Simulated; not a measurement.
# Na3Cd: energies, forces and stress near the listed structure

How do energy, forces, pressure and gap of Na3Cd change under moves of single atoms, further strains and shifts, swapped elements, distortions that keep the symmetry? Each case is one self-consistent run.

Computed with an electronic-structure code (DFT PBEsol, scalar-relativistic, plane waves, PAW, unless a step's input says otherwise).

## Step 1: The structure to begin with

It takes space group I4/mmm (No. 139, tetragonal). The conventional cell has a = 5.169 Å, b = 5.169 Å, c = 8.743 Å, α = 90.00°, β = 90.00°, γ = 90.00°. Na (site symmetry -4m2) is surrounded by 8 Na at 3.38 to 3.66 Å and 4 Cd at 3.38 Å. Na (site symmetry 4/mmm) is surrounded by 8 Na at 3.38 Å and 4 Cd at 3.66 Å. Around Cd (site symmetry 4/mmm) lie 12 Na at 3.38 to 3.66 Å.

Structure file:

```cif
data_structure
_symmetry_space_group_name_H-M 'I4/mmm'
_symmetry_Int_Tables_number 139
_cell_length_a 5.1690
_cell_length_b 5.1690
_cell_length_c 8.7435
_cell_angle_alpha 90.000
_cell_angle_beta 90.000
_cell_angle_gamma 90.000
_cell_volume 233.61
loop_
_atom_site_label
_atom_site_type_symbol
_atom_site_symmetry_multiplicity
_atom_site_Wyckoff_symbol
_atom_site_fract_x
_atom_site_fract_y
_atom_site_fract_z
_atom_site_occupancy
Na1 Na 4 d 0.00000 0.50000 0.25000 1
Na2 Na 2 b 0.50000 0.50000 0.00000 1
Cd1 Cd 2 a 0.00000 0.00000 0.00000 1
```

The structure comes from the Materials Project (structure only).

## Step 2: A change within the space group

What differs from the listed cell: strain xx, yy, zz, yz, xz, xy = +4.7, +4.7, +1.7, +0.0, +0.0, +0.0 %.

The input, input.yaml:

```yaml
crystal:
  lattice:
    - [-2.7063029509, 2.7063029509, 4.4466139613]
    - [2.7063029509, -2.7063029509, 4.4466139613]
    - [2.7063029509, 2.7063029509, -4.4466139613]
  atoms:
    - { symbol: Na, position: [0.75, 0.25, 0.5] }
    - { symbol: Na, position: [0.25, 0.75, 0.5] }
    - { symbol: Na, position: [0.5, 0.5, 0.0] }
    - { symbol: Cd, position: [0.0, 0.0, 0.0] }
basis:
  ecutwfc: 420
kpoints:
  mp_grid: { grid: [12, 12, 12] }
hamiltonian:
  xc: pbesol
scf:
  occupations: { method: gaussian, width: 0.1 }
output:
  forces: true
  stress: true
  eigenvalues: true
```

Command:

```console
$ dft run input.yaml --threads 1 --pin off --max-ram 1331MiB --backend cpu --events-out ev --progress --plain --runs-dir out
```

Log (excerpt; [...] marks lines left out):

```text
Warning: RAYON_NUM_THREADS=1 ignored (pool sized by the plan → 1); use --threads N
[...]
Pseudopotentials: kind: paw
Pseudopotential: Na, paw, valence charge 9, recommended cutoff 420 eV (normal), Na.paw
Pseudopotential: Cd, paw, valence charge 20, recommended cutoff 420 eV (normal), Cd.paw
Functional definition: PBEsol
[...]
Crystal: 4 atoms, lattice volume = 130.269 Å³
Basis set: ecut = 420 eV, 2527 PW (Γ), exchange–correlation on 80×80×80 points (8 copies of the dense FFT grid, shifted against one another)
Bands: 29, of which v1, the nominal top of the filled ones, is band 24 counted from 1 (23 counted from 0)
Symmetry: 16 space group operations
Space group: I4/mmm (ITA 139), of the structure as read, at distance tolerance 5.1e-5 Å
k-points: 163 of 1728
[...]
SCF iter   1: F=—  HF=-12611.646639 eV  |F-HF|=—  |Δ(HF+E_count)|=         —  Δρ=2.66e-3  dr2=5.61e-3  ethr=1.77e-3  ⟨swp⟩=5.9  Hψ=18262  notcnv=0
[...]
SCF iter   7: F=-12611.644267 eV  HF=-12611.644267 eV  |F-HF|=1.56e-8  |Δ(HF+E_count)|=   4.68e-9  Δρ=4.87e-6  dr2=3.73e-8  ethr=2.13e-10  ⟨swp⟩=6.7  Hψ=17520  notcnv=0
[...]
SCF converged after 7 iterations
Free energy (F): -12611.644267 eV
[...]
E sigma→0 (E₀):  -12611.639785 eV
Entropy (-TS):   -0.008963 eV (-2.241 meV/atom)
Fermi energy:    3.727570 eV
[...]
--- Forces (eV/Å), atoms counted from 1 ---
  atom   1  Na     0.00000000    -0.00000000     0.00000000
  atom   2  Na     0.00000000    -0.00000000     0.00000000
  atom   3  Na     0.00000000     0.00000000     0.00000000
  atom   4  Cd     0.00000000     0.00000000     0.00000000
[...]
--- Stress (GPa, compression-positive) ---
       -1.269163       0.000000       0.000000
        0.000000      -1.269163      -0.000000
        0.000000       0.000000      -1.253795
  P = ⅓ Tr σ = -1.2640 GPa (-12.640 kbar)
--- Band table (eV; the first three rows and the last of 163) ---
[...]
```

It took 44 s on 1 thread of an x86-64 CPU, shared host; peak memory 0.69 GiB.

## Step 3: A distortion that keeps the symmetry

Against the listed cell: strain xx, yy, zz, yz, xz, xy = +3.6, +3.6, +0.6, +0.0, +0.0, +0.0 %.

input.yaml, as its differences from that of step 2:

```diff
@@ -2,5 +2,5 @@
   lattice:
-    - [-2.7063029509, 2.7063029509, 4.4466139613]
-    - [2.7063029509, -2.7063029509, 4.4466139613]
-    - [2.7063029509, 2.7063029509, -4.4466139613]
+    - [-2.678183638, 2.678183638, 4.3990495793]
+    - [2.678183638, -2.678183638, 4.3990495793]
+    - [2.678183638, 2.678183638, -4.3990495793]
   atoms:
```

Command:

```console
$ dft run input.yaml --threads 1 --pin off --max-ram 1331MiB --backend cpu --events-out ev --progress --plain --runs-dir out
```

Log (excerpt; [...] marks lines left out):

```text
Warning: RAYON_NUM_THREADS=1 ignored (pool sized by the plan → 1); use --threads N
[...]
[... 4 set-up lines as earlier in the session ...]
[...]
Crystal: 4 atoms, lattice volume = 126.212 Å³
Basis set: ecut = 420 eV, 2463 PW (Γ), exchange–correlation on 80×80×80 points (8 copies of the dense FFT grid, shifted against one another)
Bands: 29, of which v1, the nominal top of the filled ones, is band 24 counted from 1 (23 counted from 0)
[... 1 set-up line as earlier in the session ...]
Space group: I4/mmm (ITA 139), of the structure as read, at distance tolerance 5.0e-5 Å
k-points: 163 of 1728
[...]
SCF iter   1: F=—  HF=-12611.675557 eV  |F-HF|=—  |Δ(HF+E_count)|=         —  Δρ=2.68e-3  dr2=5.37e-3  ethr=1.77e-3  ⟨swp⟩=5.9  Hψ=18240  notcnv=0
[...]
SCF iter   7: F=-12611.673190 eV  HF=-12611.673190 eV  |F-HF|=1.32e-8  |Δ(HF+E_count)|=   1.76e-8  Δρ=4.30e-6  dr2=3.17e-8  ethr=2.13e-10  ⟨swp⟩=6.7  Hψ=16713  notcnv=0
[...]
SCF converged after 7 iterations
Free energy (F): -12611.673190 eV
[...]
E sigma→0 (E₀):  -12611.668756 eV
Entropy (-TS):   -0.008870 eV (-2.217 meV/atom)
Fermi energy:    3.931683 eV
[...]
--- Forces (eV/Å), atoms counted from 1 ---
  atom   1  Na    -0.00000000     0.00000000     0.00000000
  atom   2  Na     0.00000000    -0.00000000     0.00000000
  atom   3  Na     0.00000000     0.00000000     0.00000000
  atom   4  Cd    -0.00000000    -0.00000000     0.00000000
[...]
--- Stress (GPa, compression-positive) ---
       -1.015087       0.000000       0.000000
        0.000000      -1.015087      -0.000000
        0.000000      -0.000000      -1.007202
  P = ⅓ Tr σ = -1.0125 GPa (-10.125 kbar)
--- Band table (eV; the first three rows and the last of 163) ---
[...]
```

Wall time 43 s (1 thread of an x86-64 CPU, shared host); peak memory 0.68 GiB.

## Step 4: One atom moved

The change: atom 1 (Na) moved by 0.09 Å.

The input, input.yaml:

```yaml
crystal:
  lattice:
    - [-2.58449567, 2.58449567, 4.37172629]
    - [2.58449567, -2.58449567, 4.37172629]
    - [2.58449567, 2.58449567, -4.37172629]
  atoms:
    - { symbol: Na, position: [0.7412881609, 0.2343990026, 0.4950067628] }
    - { symbol: Na, position: [0.25, 0.75, 0.5] }
    - { symbol: Na, position: [0.5, 0.5, 0.0] }
    - { symbol: Cd, position: [0.0, 0.0, 0.0] }
basis:
  ecutwfc: 420
kpoints:
  mp_grid: { grid: [10, 10, 10] }
hamiltonian:
  xc: pbesol
scf:
  occupations: { method: gaussian, width: 0.1 }
output:
  forces: true
  stress: true
  eigenvalues: true
```

Command:

```console
$ dft run input.yaml --threads 1 --pin off --max-ram 1331MiB --backend cpu --events-out ev --progress --plain --runs-dir out
```

Log:

```text
Warning: RAYON_NUM_THREADS=1 ignored (pool sized by the plan → 1); use --threads N
Engine: dft, x86_64-unknown-linux-gnu
[... 4 set-up lines as earlier in the session ...]
  exchange = pbesol_x
  correlation = pbesol_c
Crystal: 4 atoms, lattice volume = 116.806 Å³
Basis set: ecut = 420 eV, 2319 PW (Γ), exchange–correlation on 80×80×80 points (8 copies of the dense FFT grid, shifted against one another)
Bands: 29, of which v1, the nominal top of the filled ones, is band 24 counted from 1 (23 counted from 0)
Symmetry: 1 space group operations
Space group: P1 (ITA 1), of the structure as read, at distance tolerance 4.9e-5 Å
k-points: 504 of 1000 (time reversal used)
Non-local potential: Na, projectors of the file, l = 0: 3, l = 1: 2, l = 2: 1
Non-local potential: Cd, projectors of the file, l = 0: 3, l = 1: 2, l = 2: 2, l = 3: 1
PAW form: soft (Blöchl's): semilocal exchange-correlation on the pseudo side does not see the compensation charge
PAW frozen core: Na, regenerated for the run's functional, and the local potential with it (the file was generated under x = pbe(κ = 0.804, μ = 0.2195149727645171), c = pbe(β = 0.06672455060314922))
PAW frozen core: Cd, regenerated for the run's functional, and the local potential with it (the file was generated under x = pbe(κ = 0.804, μ = 0.2195149727645171), c = pbe(β = 0.06672455060314922))
PAW one-centre angular grid: Na, 110 points (default); XC on 64 Gauss nodes
PAW one-centre angular grid: Cd, 590 points (default); XC on 64 Gauss nodes
Initial density: superposition of atomic densities (neutral atoms: chi_scale 0, normalization atom), corrected by the library's trained network
Initial wavefunctions: pseudopotential atomic-orbital guess
Functional: x = pbesol(κ = 0.804, μ = 0.12345679012345678), c = pbesol(β = 0.046)
SCF iter   1: F=—  HF=-12611.711953 eV  |F-HF|=—  |Δ(HF+E_count)|=         —  Δρ=2.89e-3  dr2=6.08e-3  ethr=1.77e-3  ⟨swp⟩=5.8  Hψ=56225  notcnv=0
preconditioner: auto → Kerker (q_TF=auto, 2.344 Å⁻¹)  [metal: Δε(μ)=0.007 eV  Ē_g=9.353 eV  σ=0.100 eV  W_gap=0.04  n_scr=22 (ndim 8)  ℏωp=13.3 eV  f_vac=0.000  D(μ)=1.53/eV (n_scr^D=10)]
SCF iter   2: F=—  HF=-12611.709719 eV  |F-HF|=—  |Δ(HF+E_count)|=   2.23e-3  Δρ=9.46e-4  dr2=1.57e-3  ethr=1.29e-5  ⟨swp⟩=2.0  Hψ=26168  notcnv=0
SCF iter   3: F=—  HF=-12611.709389 eV  |F-HF|=—  |Δ(HF+E_count)|=   3.30e-4  Δρ=4.10e-4  dr2=5.74e-4  ethr=3.35e-6  ⟨swp⟩=1.5  Hψ=18213  notcnv=0
SCF iter   4: F=—  HF=-12611.709216 eV  |F-HF|=—  |Δ(HF+E_count)|=   1.73e-4  Δρ=1.03e-4  dr2=2.08e-5  ethr=1.22e-6  ⟨swp⟩=2.0  Hψ=15467  notcnv=0
SCF iter   5: F=—  HF=-12611.709213 eV  |F-HF|=—  |Δ(HF+E_count)|=   3.50e-6  Δρ=4.86e-5  dr2=2.36e-6  ethr=4.43e-8  ⟨swp⟩=2.0  Hψ=17996  notcnv=0
SCF iter   6: F=—  HF=-12611.709213 eV  |F-HF|=—  |Δ(HF+E_count)|=   5.99e-9  Δρ=1.36e-5  dr2=3.65e-7  ethr=5.03e-9  ⟨swp⟩=3.0  Hψ=28109  notcnv=0
```

Wall time 3.1 min (1 thread of an x86-64 CPU, shared host).

It was stopped at the time limit.

## Step 5: One element swapped, cell strained: Cd → Hg, first probe

What differs from the listed cell: Hg takes all sites of Cd, and lengths are scaled by 0.989 as a first guess of the size; strain xx, yy, zz, yz, xz, xy = -1.5, -1.5, -1.5, +0.0, +0.0, +0.0 %.

The input, input.yaml:

```yaml
crystal:
  lattice:
    - [-2.5165646892, 2.5165646892, 4.2568196728]
    - [2.5165646892, -2.5165646892, 4.2568196728]
    - [2.5165646892, 2.5165646892, -4.2568196728]
  atoms:
    - { symbol: Na, position: [0.75, 0.25, 0.5] }
    - { symbol: Na, position: [0.25, 0.75, 0.5] }
    - { symbol: Na, position: [0.5, 0.5, 0.0] }
    - { symbol: Hg, position: [0.0, 0.0, 0.0] }
basis:
  ecutwfc: 420
kpoints:
  mp_grid: { grid: [6, 6, 6] }
hamiltonian:
  xc: pbesol
scf:
  occupations: { method: gaussian, width: 0.1 }
output:
  forces: true
  stress: true
  eigenvalues: true
```

Command:

```console
$ dft run input.yaml --threads 1 --pin off --max-ram 1331MiB --backend cpu --events-out ev --progress --plain --runs-dir out
```

Log (excerpt; [...] marks lines left out):

```text
[...]
SCF converged after 6 iterations
Free energy (F): -18096.162837 eV
[...]
E sigma→0 (E₀):  -18096.160214 eV
Entropy (-TS):   -0.005247 eV (-1.312 meV/atom)
Fermi energy:    5.628307 eV
[...]
--- Forces (eV/Å), atoms counted from 1 ---
  atom   1  Na    -0.00000000     0.00000000     0.00000000
  atom   2  Na    -0.00000000     0.00000000     0.00000000
  atom   3  Na     0.00000000     0.00000000    -0.00000000
  atom   4  Hg     0.00000000     0.00000000     0.00000000
[...]
--- Stress (GPa, compression-positive) ---
        0.208149       0.000000       0.000000
        0.000000       0.208149      -0.000000
        0.000000      -0.000000       0.194225
  P = ⅓ Tr σ = 0.2035 GPa (2.035 kbar)
--- Band table (eV; the first three rows and the last of 30) ---
[...]
```

Run time: 8.1 s. Hardware: 1 thread of an x86-64 CPU, shared host; peak memory 0.42 GiB.

## Step 6: Substitution of an element, cell strained: Cd → Hg

input.yaml, as its differences from that of step 5:

```diff
@@ -13,3 +13,3 @@
 kpoints:
-  mp_grid: { grid: [6, 6, 6] }
+  mp_grid: { grid: [12, 12, 12] }
 hamiltonian:
```

Command:

```console
$ dft run input.yaml --threads 1 --pin off --max-ram 1331MiB --backend cpu --events-out ev --progress --plain --runs-dir out
```

Log (excerpt; [...] marks lines left out):

```text
Warning: RAYON_NUM_THREADS=1 ignored (pool sized by the plan → 1); use --threads N
[...]
[... 2 set-up lines as earlier in the session ...]
Pseudopotential: Hg, paw, valence charge 20, recommended cutoff 420 eV (normal), Hg.paw
[... 1 set-up line as earlier in the session ...]
[...]
Crystal: 4 atoms, lattice volume = 107.835 Å³
Basis set: ecut = 420 eV, 2131 PW (Γ), exchange–correlation on 80×80×80 points (8 copies of the dense FFT grid, shifted against one another)
Bands: 29, of which v1, the nominal top of the filled ones, is band 24 counted from 1 (23 counted from 0)
[... 1 set-up line as earlier in the session ...]
Space group: I4/mmm (ITA 139), of the structure as read, at distance tolerance 4.8e-5 Å
k-points: 163 of 1728
[...]
SCF iter   1: F=—  HF=-18096.150599 eV  |F-HF|=—  |Δ(HF+E_count)|=         —  Δρ=2.32e-3  dr2=3.04e-3  ethr=1.77e-3  ⟨swp⟩=5.8  Hψ=17972  notcnv=0
[...]
SCF iter   7: F=-18096.149123 eV  HF=-18096.149123 eV  |F-HF|=6.02e-9  |Δ(HF+E_count)|=   9.01e-8  Δρ=3.14e-6  dr2=1.77e-8  ethr=2.13e-10  ⟨swp⟩=6.7  Hψ=16467  notcnv=0
[...]
SCF converged after 7 iterations
Free energy (F): -18096.149123 eV
[...]
E sigma→0 (E₀):  -18096.145107 eV
Entropy (-TS):   -0.008031 eV (-2.008 meV/atom)
Fermi energy:    5.534198 eV
[...]
--- Forces (eV/Å), atoms counted from 1 ---
  atom   1  Na     0.00000000    -0.00000000     0.00000000
  atom   2  Na     0.00000000    -0.00000000     0.00000000
  atom   3  Na     0.00000000     0.00000000    -0.00000000
  atom   4  Hg     0.00000000     0.00000000     0.00000000
[...]
--- Stress (GPa, compression-positive) ---
        0.280950       0.000000      -0.000000
        0.000000       0.280950      -0.000000
        0.000000      -0.000000       0.263905
  P = ⅓ Tr σ = 0.2753 GPa (2.753 kbar)
--- Band table (eV; the first three rows and the last of 163) ---
[...]
```

Run time: 38 s. Hardware: 1 thread of an x86-64 CPU, shared host; peak memory 0.64 GiB.

## Step 7: All points side by side

```
step                                                case  energy (meV/atom)  pressure (GPa)  largest force (eV/Å)  gap on the mesh (eV)
   2                     a change within the space group               +0.0            -1.3                  0.00                  0.00
   3                a distortion that keeps the symmetry               -7.2            -1.0                  0.00                  0.00
   4                                      one atom moved            timeout                                                            
   6  substitution of an element, cell strained: Cd → Hg                n/a             0.3                  0.00                  0.00
```

Energies are counted from step 2, with the smearing taken to zero. Other atoms or functionals have another zero of energy (n/a). A gap of 0.00 means none on the mesh at this level.

**Reading.** The distorted cells of the listed formula and level show no gap on the mesh. Spin-orbit coupling is left out for Hg.
